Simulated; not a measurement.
# ZrSnTe: convergence with k mesh

Crystal: ZrSnTe.

```xyz
6
Lattice="4.0971 0.0000 0.0000 0.0000 4.0971 0.0000 0.0000 0.0000 8.7858" Properties=species:S:1:pos:R:3 pbc="T T T"
Te    0.0000    2.0485    3.3438
Te    2.0485    0.0000    5.4421
Sn    2.0485    2.0485    0.0000
Sn    0.0000    0.0000    0.0000
Zr    0.0000    2.0485    6.4702
Zr    2.0485    0.0000    2.3156
```

The cell comes from a database or a generator and needn't be the stable form of this composition.

```yaml
Program: an electronic-structure code
Task: convergence study
Functional: PBEsol
Potentials_or_basis: built-in PAW
Cutoff: "420 eV (not typed: the program's choice for these potentials)"
k_mesh: 2 × 2 × 1
Occupations: gaussian, width 0.05 eV
Spin: no spin polarisation
```

These are the settings of the first run; the series varies k mesh, with any setting tied to it.

Hardware: 2 threads of Arm Neoverse V1, on a shared host.

Q: The values tried are 2 × 2 × 1, 3 × 3 × 2, 4 × 4 × 2, 5 × 5 × 3, 6 × 6 × 3, 7 × 7 × 4, 9 × 9 × 4, 11 × 11 × 5, loosest first. From which on does the energy stay within 1 meV/atom of the tightest run that finished?

A: From 9 × 9 × 4 on.

| k mesh | energy less the tightest run, at zero smearing (meV/atom) | pressure (GPa) | largest force (eV/Å) | gap on the mesh (eV) | SCF cycles | CPU time (s) | peak memory (GiB) |
| --- | --- | --- | --- | --- | --- | --- | --- |
| 2 × 2 × 1 | 256.76 | -2.43 | 0.617 | 0.463 | 7 | 2.2 | 0.41 |
| 3 × 3 × 2 | 44.72 | -2.37 | 0.158 | 0.076 | 6 | 3.8 | 0.45 |
| 4 × 4 × 2 | 1.31 | -3.12 | 0.091 | 0.345 | 6 | 6.4 | 0.47 |
| 5 × 5 × 3 | 5.66 | -3.29 | 0.116 | 0.000 | 8 | 7.1 | 0.47 |
| 6 × 6 × 3 | 0.82 | -3.18 | 0.034 | - | 8 | 11 | 0.49 |
| 7 × 7 × 4 | -1.07 | -3.27 | 0.055 | 0.000 | 8 | 16 | 0.54 |
| 9 × 9 × 4 | -0.80 | -3.24 | 0.031 | 0.000 | 6 | 21 | 0.58 |
| 11 × 11 × 5 | 0.00 | -3.24 | 0.028 | 0.000 | 8 | 33 | 0.66 |

Meshes of other sizes hit other points, so gaps and Fermi surfaces needn't settle smoothly. The tightest run that finished is the yardstick and may itself not be fully converged.

Caveat, for the tightest run too: the PAW data sets come from PBE, with cores solved anew for the run's functional, which leaves a small shift of forces and pressure. The run has no spin-orbit coupling, so splittings on Te are missing.
